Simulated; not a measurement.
# WSi (singlet): wave-function methods side by side at distance W1–Si2 = 3.920 Å, def2-SVP

Aim: climb from Hartree-Fock through coupled cluster and multireference methods for WSi (singlet) at one geometry and basis, and see what each rung misses.

Program: an electronic-structure code, Gaussian basis. Level of theory: def2-SVP, core rule «outside noble gas», up to 9 orbitals frozen. These are calculated values, not measurements.

Plan: UHF; CCSD(T) on RHF; CISD; CCSDT(Q) on RHF; CASSCF and MRCISD+Q, 2 electrons in 2 orbitals; CASSCF and NEVPT2, 2 electrons in 2 orbitals; CASSCF and MRCISD+Q, 10 electrons in 10 orbitals; CASSCF and NEVPT4(SD), 10 electrons in 10 orbitals; CASSCF and NEVPT2, 10 electrons in 10 orbitals.

10 further runs of the same task are left out: 4 for a known fault of the program, 6 that didn't finish.

## Step 1: What is computed

The geometry derives from a PBE0/def2-TZVP stationary point (not a proven minimum). One bond is set to the value named and the two fragments are kept rigid. No spin-orbit coupling is included. Elements past krypton take def2 core potentials.

2 atoms, charge 0, spin multiplicity 1.

Atoms are counted from 1 here; the program's logs count them from 0.

No contacts short enough for the rule that draws bonds.

In the tables R marks a restricted determinant and U an unrestricted one; 'pair' is the active space of 2 electrons in 2 orbitals; 'valence' is the active space of 10 electrons in 10 orbitals; energies count from the table's Hartree-Fock row.

## Step 2: UHF

The input, in.yaml:

```yaml
crystal:
  periodic: [false, false, false]
  atoms:
    - {symbol: W, position_ang: [0.000000, 0.000000, 0.000000]}
    - {symbol: Si, position_ang: [0.000000, 0.000000, 3.920000]}
basis:
  gaussian: {orbitals: def2-SVP}
magnetization: {spin_polarized: true, initial_magnetization: 0}
hamiltonian: {xc: hf}
output: {orbitals: {seedname: orbitals}}
```

The run is started by

```
$ dft run in.yaml --threads 1 --pin off --events-out ev --progress --plain --max-ram 8192MiB --backend cpu
```

Log (excerpt; [...] marks lines left out):

```text
Functional definition: HF
  name "HF"
  cite "Fock, Z. Phys. 61, 126 (1930) doi:10.1007/BF01340294"
  parent pbe
[...]
483 factors; integrals over basis functions are off by at most 2.9e-4 eV
[...]
mean field -9660.62017355 eV, -355.0212431746 hartree, gradient 8.6e-6 eV, S^2 3.509796; 31 other end points of the search recorded, 0 dependent functions left out
reference -9660.62017355 eV, -355.0212431746 hartree; 14, 14 occupied and 36, 36 virtual orbitals, 483 factors
Total energy: -9660.62017355 eV, -355.0212431746 hartree
```

It took 20 s on 1 thread of AMD EPYC 7R13, shared host.

From the report: ⟨S²⟩ of the determinant 3.510 (pure singlet: 0.00). The determinant is far from a pure spin state, so its energy mixes those of several spin states (harmless only where they are near-degenerate, as at dissociation).

The unrestricted solution breaks the spin symmetry, so the restricted determinant is unstable here.

## Step 3: CCSD(T) on RHF

The input, in.yaml:

```yaml
crystal:
  periodic: [false, false, false]
  atoms:
    - {symbol: W, position_ang: [0.000000, 0.000000, 0.000000]}
    - {symbol: Si, position_ang: [0.000000, 0.000000, 3.920000]}
basis:
  gaussian: {orbitals: def2-SVP}
magnetization: {spin_polarized: false}
correlation: {method: ccsd_t, electrons: outside_noble_gas}
```

Same command.

Log (excerpt; [...] marks lines left out):

```text
Functional definition: HF
  name "HF"
  cite "Fock, Z. Phys. 61, 126 (1930) doi:10.1007/BF01340294"
  parent pbe
[...]
483 factors; integrals over basis functions are off by at most 2.9e-4 eV
[...]
mean field -9657.00477319 eV, -354.8883796618 hartree, gradient 2.1e-10 eV, S^2 0.000000; 48 other end points of the search recorded, 0 dependent functions left out; unrestricted orbitals would lower it
[...]
determinant -9657.00477319 eV, -354.8883796618 hartree, with singles and doubles -9662.15481209 eV, -355.0776401005 hartree
determinant -9657.00439724 eV, -354.8883658460 hartree, with singles and doubles -9662.15478128 eV, -355.0776389685 hartree
determinant -9656.97769360 eV, -354.8873845051 hartree, with singles and doubles -9662.11957238 eV, -355.0763450652 hartree
determinant -9656.90360934 eV, -354.8846619590 hartree, with singles and doubles -9662.04141530 eV, -355.0734728452 hartree
[...]
determinant -9656.69510601 eV, -354.8769996029 hartree, with singles and doubles -9661.96415679 eV, -355.0706336474 hartree
determinant -9656.21837736 eV, -354.8594801482 hartree, with singles and doubles -9661.75194313 eV, -355.0628349395 hartree
[...]
unrestricted determinant -9660.62017346 eV, -355.0212431711 hartree, S^2 3.5098
9 core orbitals not correlated: weight in the atoms' cores, before any rotation towards them, 1.000 or more for the frozen orbitals, at most 0.000 for the correlated occupied ones
reference -9657.00477319 eV, -354.8883796618 hartree; 5, 5 occupied and 36, 36 virtual orbitals, 483 factors
second order -3.84236221 eV of doubles, -0.00000000 eV of singles
cycle   1  -5.12422689 eV  change    4.1e-6 eV  update   7.6e-6
perturbative correction -0.76052221 eV, -0.0279486756 hartree
WARN: the results are in doubt because among natural orbitals the method converges to other amplitudes
Total energy: -9662.88952228 eV, -355.1046402022 hartree
In doubt: among natural orbitals the method converges to other amplitudes
```

Wall time 68 s (1 thread of AMD EPYC 7R13, shared host).

From the report: correlation -5.8847 eV; T1 0.061; largest double amplitude 0.31. The program marks this result as in doubt; its last lines say why.

## Step 4: CISD

The input, in.yaml:

```yaml
crystal:
  periodic: [false, false, false]
  atoms:
    - {symbol: W, position_ang: [0.000000, 0.000000, 0.000000]}
    - {symbol: Si, position_ang: [0.000000, 0.000000, 3.920000]}
basis:
  gaussian: {orbitals: def2-SVP}
correlation: {active_space: {ras: {orbitals: [5, 0, 36], electrons: 10, max_holes: 2, max_particles: 2}, fixed_orbitals: true}}
```

Launched as before.

Log (excerpt; [...] marks lines left out):

```text
Functional definition: HF
  name "HF"
  cite "Fock, Z. Phys. 61, 126 (1930) doi:10.1007/BF01340294"
  parent pbe
[...]
483 factors; integrals over basis functions are off by at most 2.9e-4 eV
[...]
mean field -9657.00477319 eV, -354.8883796618 hartree, gradient 2.1e-10 eV, S^2 0.000000; 41 other end points of the search recorded, 0 dependent functions left out
reference -9657.00477319 eV, -354.8883796618 hartree; 14, 14 occupied and 36, 36 virtual orbitals, 483 factors
state -9661.47172440 eV, -355.0525370908 hartree
Total energy: -9661.47172440 eV, -355.0525370908 hartree
```

It took 11 s on 1 thread of AMD EPYC 7R13, shared host.

From the report: 11,709 determinants.

## Step 5: CCSDT(Q) on RHF

The input, in.yaml:

```yaml
crystal:
  periodic: [false, false, false]
  atoms:
    - {symbol: W, position_ang: [0.000000, 0.000000, 0.000000]}
    - {symbol: Si, position_ang: [0.000000, 0.000000, 3.920000]}
basis:
  gaussian: {orbitals: def2-SVP}
magnetization: {spin_polarized: false}
correlation: {method: ccsdt_q, electrons: outside_noble_gas}
```

Same command.

Log:

```text
Functional definition: HF
  name "HF"
  cite "Fock, Z. Phys. 61, 126 (1930) doi:10.1007/BF01340294"
  parent pbe
  exchange = exact_x
  correlation = 0
811 factors; integrals over basis functions are off by at most 1.1e-7 eV
mean field evaluation 1: about -9647.7775 eV, gradient 2.8e1 eV
mean field evaluation 2: about -9647.7780 eV, gradient 2.8e1 eV
mean field evaluation 4: about -9650.8645 eV, gradient 1.9e1 eV
mean field evaluation 8: about -9656.1764 eV, gradient 1.2e0 eV
mean field evaluation 16: about -9656.4054 eV, gradient 1.4e0 eV
mean field evaluation 32: about -9656.9850 eV, gradient 1.6e-1 eV
mean field evaluation 64: about -9657.0048 eV, gradient 2.4e-6 eV
mean field evaluation 96: about -9570.0825 eV, gradient 1.1e2 eV
mean field evaluation 128: about -9649.0135 eV, gradient 1.1e1 eV
mean field evaluation 160: about -9656.2234 eV, gradient 2.3e-1 eV
mean field evaluation 192: about -9656.1807 eV, gradient 3.4e0 eV
mean field evaluation 224: about -9656.9791 eV, gradient 2.0e-1 eV
mean field evaluation 256: about -9657.0045 eV, gradient 1.6e-1 eV
mean field evaluation 288: about -9656.4069 eV, gradient 1.4e0 eV
mean field evaluation 320: about -9657.0018 eV, gradient 7.4e-2 eV
mean field evaluation 352: about -9657.0044 eV, gradient 4.9e-2 eV
mean field evaluation 384: about -9657.0048 eV, gradient 2.1e-2 eV
mean field evaluation 416: about -9657.0044 eV, gradient 6.0e-2 eV
mean field evaluation 448: about -9656.6048 eV, gradient 2.5e0 eV
mean field evaluation 480: about -9656.9890 eV, gradient 1.6e0 eV
mean field evaluation 512: about -9657.0052 eV, gradient 4.1e-3 eV
mean field evaluation 544: about -9657.0048 eV, gradient 1.6e-2 eV
mean field evaluation 576: about -9657.0031 eV, gradient 9.6e-2 eV
mean field evaluation 608: about -9656.6413 eV, gradient 2.2e0 eV
mean field evaluation 640: about -9657.0044 eV, gradient 6.7e-6 eV
mean field evaluation 672: about -9657.0043 eV, gradient 3.3e-2 eV
mean field evaluation 704: about -9656.8279 eV, gradient 1.0e1 eV
mean field evaluation 736: about -9656.6951 eV, gradient 3.8e-6 eV
mean field evaluation 768: about -9657.0039 eV, gradient 2.3e-2 eV
mean field evaluation 800: about -9656.4108 eV, gradient 3.5e0 eV
mean field evaluation 832: about -9656.2247 eV, gradient 1.0e-1 eV
mean field evaluation 864: about -9656.8262 eV, gradient 1.0e0 eV
mean field evaluation 896: about -9656.6951 eV, gradient 2.9e-3 eV
mean field evaluation 928: about -9656.9648 eV, gradient 2.1e0 eV
mean field evaluation 960: about -9656.2237 eV, gradient 1.2e-2 eV
mean field evaluation 992: about -9654.1469 eV, gradient 3.4e-2 eV
mean field evaluation 1024: about -9656.7689 eV, gradient 1.3e0 eV
mean field evaluation 1056: about -9654.3586 eV, gradient 1.2e-4 eV
mean field evaluation 1088: about -9653.2847 eV, gradient 2.8e-4 eV
mean field evaluation 1120: about -9656.6082 eV, gradient 4.3e0 eV
mean field evaluation 1152: about -9656.1280 eV, gradient 1.9e-1 eV
mean field evaluation 1184: about -9656.9036 eV, gradient 1.7e-2 eV
mean field evaluation 1216: about -9656.3314 eV, gradient 3.6e0 eV
mean field evaluation 1248: about -9656.2237 eV, gradient 1.0e-4 eV
mean field evaluation 1280: about -9656.9777 eV, gradient 1.3e-3 eV
mean field evaluation 1312: about -9656.9980 eV, gradient 8.6e-1 eV
mean field evaluation 1344: about -9655.1617 eV, gradient 3.5e0 eV
mean field evaluation 1376: about -9653.0557 eV, gradient 2.6e-1 eV
mean field evaluation 1408: about -9653.0585 eV, gradient 5.3e-2 eV
mean field evaluation 1440: about -9652.8539 eV, gradient 1.5e0 eV
mean field evaluation 1472: about -9656.9716 eV, gradient 2.7e-1 eV
mean field evaluation 1504: about -9656.9041 eV, gradient 1.4e-2 eV
mean field evaluation 1536: about -9644.8157 eV, gradient 2.3e1 eV
mean field evaluation 1568: about -9656.2275 eV, gradient 6.6e-2 eV
mean field evaluation 1600: about -9653.0646 eV, gradient 3.4e-1 eV
mean field evaluation 1632: about -9656.1291 eV, gradient 4.1e-3 eV
mean field evaluation 1664: about -9656.2237 eV, gradient 5.2e-4 eV
mean field evaluation 1696: about -9656.6481 eV, gradient 2.1e0 eV
mean field evaluation 1728: about -9655.4175 eV, gradient 4.9e0 eV
mean field evaluation 1760: about -9653.5341 eV, gradient 1.6e0 eV
mean field evaluation 1792: about -9652.7558 eV, gradient 7.3e0 eV
mean field evaluation 1824: about -9655.2439 eV, gradient 1.4e1 eV
mean field evaluation 1856: about -9655.4595 eV, gradient 1.4e1 eV
mean field evaluation 1888: about -9655.9628 eV, gradient 6.3e0 eV
mean field evaluation 1920: about -9656.1156 eV, gradient 1.3e0 eV
mean field evaluation 1952: about -9653.5306 eV, gradient 3.9e0 eV
mean field evaluation 1984: about -9655.9645 eV, gradient 2.9e0 eV
mean field evaluation 2016: about -9656.1798 eV, gradient 1.2e0 eV
mean field evaluation 2048: about -9653.6459 eV, gradient 1.3e-2 eV
mean field evaluation 2080: about -9653.1614 eV, gradient 7.4e-3 eV
mean field evaluation 2112: about -9656.9760 eV, gradient 1.7e-1 eV
mean field evaluation 2144: about -9656.2237 eV, gradient 1.6e-2 eV
mean field evaluation 2176: about -9656.8982 eV, gradient 3.8e-3 eV
mean field evaluation 2208: about -9656.2277 eV, gradient 9.7e-4 eV
mean field evaluation 2240: about -9656.7653 eV, gradient 1.4e0 eV
mean field evaluation 2272: about -9656.1234 eV, gradient 3.7e-1 eV
mean field evaluation 2304: about -9654.3684 eV, gradient 1.6e-1 eV
mean field evaluation 2336: about -9653.4404 eV, gradient 2.4e0 eV
mean field evaluation 2368: about -9653.0585 eV, gradient 3.8e-2 eV
mean field evaluation 2400: about -9653.0572 eV, gradient 4.2e-3 eV
mean field evaluation 2432: about -9656.1593 eV, gradient 1.3e-2 eV
mean field evaluation 2464: about -9656.1549 eV, gradient 4.2e-1 eV
mean field evaluation 2496: about -9656.9930 eV, gradient 4.4e-1 eV
mean field evaluation 2528: about -9656.8912 eV, gradient 4.1e-1 eV
mean field evaluation 2560: about -9656.6882 eV, gradient 2.9e-1 eV
mean field evaluation 2592: about -9656.8980 eV, gradient 7.6e-2 eV
mean field evaluation 2624: about -9656.2184 eV, gradient 9.9e-3 eV
mean field evaluation 2656: about -9653.1648 eV, gradient 2.1e0 eV
mean field evaluation 2688: about -9656.1291 eV, gradient 1.1e-2 eV
mean field evaluation 2720: about -9656.9210 eV, gradient 2.1e0 eV
mean field evaluation 2752: about -9656.9259 eV, gradient 1.1e0 eV
mean field evaluation 2784: about -9656.5706 eV, gradient 2.1e0 eV
mean field evaluation 2816: about -9655.0568 eV, gradient 3.1e0 eV
mean field evaluation 2848: about -9654.2752 eV, gradient 4.8e0 eV
mean field evaluation 2880: about -9656.9036 eV, gradient 2.7e-6 eV
mean field evaluation 2912: about -9656.6951 eV, gradient 4.6e-2 eV
mean field evaluation 2944: about -9656.9777 eV, gradient 2.4e-3 eV
mean field evaluation 2976: about -9654.2606 eV, gradient 1.5e0 eV
mean field evaluation 3008: about -9652.4832 eV, gradient 1.8e1 eV
mean field evaluation 3040: about -9653.2608 eV, gradient 1.7e0 eV
mean field evaluation 3072: about -9645.7997 eV, gradient 4.1e1 eV
mean field evaluation 3104: about -9640.1161 eV, gradient 2.8e1 eV
mean field evaluation 3136: about -9652.5406 eV, gradient 6.5e-1 eV
mean field evaluation 3168: about -9656.4547 eV, gradient 8.1e0 eV
mean field evaluation 3200: about -9654.0842 eV, gradient 9.6e-1 eV
mean field evaluation 3232: about -9654.3495 eV, gradient 1.6e-2 eV
mean field -9657.00480247 eV, -354.8883807379 hartree, gradient 4.3e-10 eV, S^2 0.000000; 47 other end points of the search recorded, 0 dependent functions left out; unrestricted orbitals would lower it
[... 30 lines left out ...]
determinant -9657.00480247 eV, -354.8883807379 hartree, with singles and doubles -9662.15486016 eV, -355.0776418669 hartree
determinant -9657.00442651 eV, -354.8883669214 hartree, with singles and doubles -9662.15483043 eV, -355.0776407746 hartree
determinant -9656.97773151 eV, -354.8873858984 hartree, with singles and doubles -9662.11963209 eV, -355.0763472595 hartree
determinant -9656.90364915 eV, -354.8846634220 hartree, with singles and doubles -9662.04147394 eV, -355.0734750003 hartree
determinant -9656.89823180 eV, -354.8844643379 hartree, with singles and doubles -9662.07674933 eV, -355.0747713469 hartree
determinant -9656.69513770 eV, -354.8770007673 hartree, with singles and doubles -9661.90193578 eV, -355.0683470675 hartree
determinant -9656.22765198 eV, -354.8598209840 hartree, with singles and doubles -9661.59852363 eV, -355.0571968766 hartree
determinant -9656.22368094 eV, -354.8596750511 hartree, with singles and doubles -9661.59423070 eV, -355.0570391145 hartree
determinant -9656.21841922 eV, -354.8594816864 hartree, with singles and doubles -9661.64739603 eV, -355.0589929045 hartree
determinant -9656.15927357 eV, -354.8573081239 hartree, with singles and doubles -9661.51217806 eV, -355.0540237355 hartree
determinant -9656.12911003 eV, -354.8561996343 hartree, with singles and doubles -9661.49680333 eV, -355.0534587246 hartree
determinant -9654.35860730 eV, -354.7911348591 hartree, with singles and doubles -9660.99697301 eV, -355.0350902991 hartree
determinant -9654.35061472 eV, -354.7908411370 hartree, with singles and doubles -9660.73612338 eV, -355.0255042523 hartree
determinant -9654.25306067 eV, -354.7872560918 hartree, with singles and doubles -9660.59142678 eV, -355.0201867502 hartree
determinant -9654.14676999 eV, -354.7833499814 hartree, with singles and doubles -9660.79998328 eV, -355.0278510601 hartree
determinant -9653.64587090 eV, -354.7649422796 hartree, with singles and doubles -9658.90358784 eV, -354.9581598131 hartree
determinant -9657.00480247 eV, -354.8883807379 hartree, with singles and doubles -9662.12903029 eV, -355.0766926370 hartree
determinant -9657.00442651 eV, -354.8883669214 hartree, with singles and doubles -9662.12669808 eV, -355.0766069297 hartree
determinant -9656.97773151 eV, -354.8873858984 hartree, with singles and doubles -9662.13817459 eV, -355.0770286837 hartree
determinant -9656.90364915 eV, -354.8846634220 hartree, with no singles and doubles
determinant -9656.89823180 eV, -354.8844643379 hartree, with singles and doubles -9662.08677808 eV, -355.0751398969 hartree
determinant -9656.69513770 eV, -354.8770007673 hartree, with singles and doubles -9661.96421298 eV, -355.0706357124 hartree
determinant -9656.21841922 eV, -354.8594816864 hartree, with singles and doubles -9661.75201336 eV, -355.0628375202 hartree
unrestricted determinant -9660.62020796 eV, -355.0212444391 hartree, S^2 3.5098
9 core orbitals not correlated: weight in the atoms' cores, before any rotation towards them, 1.000 or more for the frozen orbitals, at most 0.000 for the correlated occupied ones
[... 1 line left out ...]
second order -3.84240922 eV of doubles, -0.00000000 eV of singles
[... 349 lines left out ...]
the amplitudes didn't converge, or were refused; trying again from the screening CCSD amplitudes
[... 355 lines left out ...]
Error: not converged in 300 cycles: update norm 2.730e-4, energy change -1.789e-5 eV, smallest ratio of the change in the update to the step in singles and doubles: 3.1e-2
```

Run time: 4 min. Hardware: 1 thread of AMD EPYC 7R13, shared host; peak memory 0.34 GiB.

The run did not converge; it gives no energy for the table.

## Step 6: CASSCF and MRCISD+Q, 2 electrons in 2 orbitals

in.yaml: that of step 5 with these lines changed.

```diff
@@ -7,3 +7,2 @@
   gaussian: {orbitals: def2-SVP}
-magnetization: {spin_polarized: false}
-correlation: {method: ccsdt_q, electrons: outside_noble_gas}
+correlation: {method: fic_mrcisd_q, electrons: outside_noble_gas, active_space: {window: {electrons: 2, orbitals: 2}}}
```

Launched as before.

Log (excerpt; [...] marks lines left out):

```text
Functional definition: HF
  name "HF"
  cite "Fock, Z. Phys. 61, 126 (1930) doi:10.1007/BF01340294"
  parent pbe
[...]
483 factors; integrals over basis functions are off by at most 2.9e-4 eV
[...]
mean field -9657.00477319 eV, -354.8883796618 hartree, gradient 2.1e-6 eV, S^2 0.000000; 38 other end points of the search recorded, 0 dependent functions left out; unrestricted orbitals would lower it
reference -9657.00477319 eV, -354.8883796618 hartree; 14, 14 occupied and 36, 36 virtual orbitals, 483 factors
state -9657.52826806 eV, -354.9076177435 hartree
contracted CI cycle   1: correlation 0.00000000 eV, 0.0000000000 hartree, residual 1.37e1 eV
contracted CI cycle   2: correlation -4.09352678 eV, -0.1504343343 hartree, residual 2.12e0 eV
contracted CI cycle   3: correlation -4.25777435 eV, -0.1564703215 hartree, residual 7.90e-1 eV
[...]
contracted CI cycle  13: correlation -4.15237169 eV, -0.1525968451 hartree, residual 1.92e-2 eV
contracted CI cycle  14: correlation -4.15238275 eV, -0.1525972514 hartree, residual 8.90e-3 eV
contracted CI cycle  15: correlation -4.15238568 eV, -0.1525973590 hartree, residual 4.66e-3 eV
contracted CI cycle  16: correlation -4.15238663 eV, -0.1525973941 hartree, residual 3.50e-3 eV
contracted CI cycle  17: correlation -4.15238723 eV, -0.1525974163 hartree, residual 2.69e-3 eV
contracted CI cycle  18: correlation -4.15238753 eV, -0.1525974272 hartree, residual 1.64e-3 eV
contracted CI cycle  19: correlation -4.15238763 eV, -0.1525974307 hartree, residual 9.58e-4 eV
state -9657.43757555 eV, -354.9042848553 hartree; corrected -9662.29901887 eV, -355.0829396019 hartree
state -9657.52826453 eV, -354.9076176136 hartree; corrected -9662.46739396 eV, -355.0891272723 hartree
the orbitals are reached from a further start. From the first start the search ends at -9657.43750951 eV, -354.9042824283 hartree
Total energy: -9662.46739396 eV, -355.0891272723 hartree
```

Run time: 32 s. Hardware: 1 thread of AMD EPYC 7R13, shared host.

From the report: 2 determinants; active occupations 1.00, 1.00.

## Step 7: CASSCF and NEVPT2, 2 electrons in 2 orbitals

The input, in.yaml:

```yaml
crystal:
  periodic: [false, false, false]
  atoms:
    - {symbol: W, position_ang: [0.000000, 0.000000, 0.000000]}
    - {symbol: Si, position_ang: [0.000000, 0.000000, 3.920000]}
basis:
  gaussian: {orbitals: def2-SVP}
correlation: {method: sc_nevpt2, electrons: outside_noble_gas, active_space: {window: {electrons: 2, orbitals: 2}}}
```

The command is unchanged.

Log (excerpt; [...] marks lines left out):

```text
Functional definition: HF
  name "HF"
  cite "Fock, Z. Phys. 61, 126 (1930) doi:10.1007/BF01340294"
  parent pbe
[...]
483 factors; integrals over basis functions are off by at most 2.9e-4 eV
[...]
mean field -9657.00477319 eV, -354.8883796618 hartree, gradient 2.1e-6 eV, S^2 0.000000; 38 other end points of the search recorded, 0 dependent functions left out; unrestricted orbitals would lower it
reference -9657.00477319 eV, -354.8883796618 hartree; 14, 14 occupied and 36, 36 virtual orbitals, 483 factors
state -9657.52826806 eV, -354.9076177435 hartree
state -9657.52826806 eV, -354.9076177435 hartree; corrected -9661.32464259 eV, -355.0471319342 hartree
state -9657.43757555 eV, -354.9042848553 hartree
state -9657.43757555 eV, -354.9042848553 hartree; corrected -9660.90594848 eV, -355.0317452094 hartree
state -9657.52826806 eV, -354.9076177435 hartree; corrected -9661.32464259 eV, -355.0471319342 hartree
the orbitals are reached from a further start. From the first start the search ends at -9657.43750951 eV, -354.9042824283 hartree
Total energy: -9661.32464259 eV, -355.0471319342 hartree
```

Wall time 34 s (1 thread of AMD EPYC 7R13, shared host).

From the report: 2 determinants; active occupations 1.00, 1.00.

(Continued in part 2 of 2.)
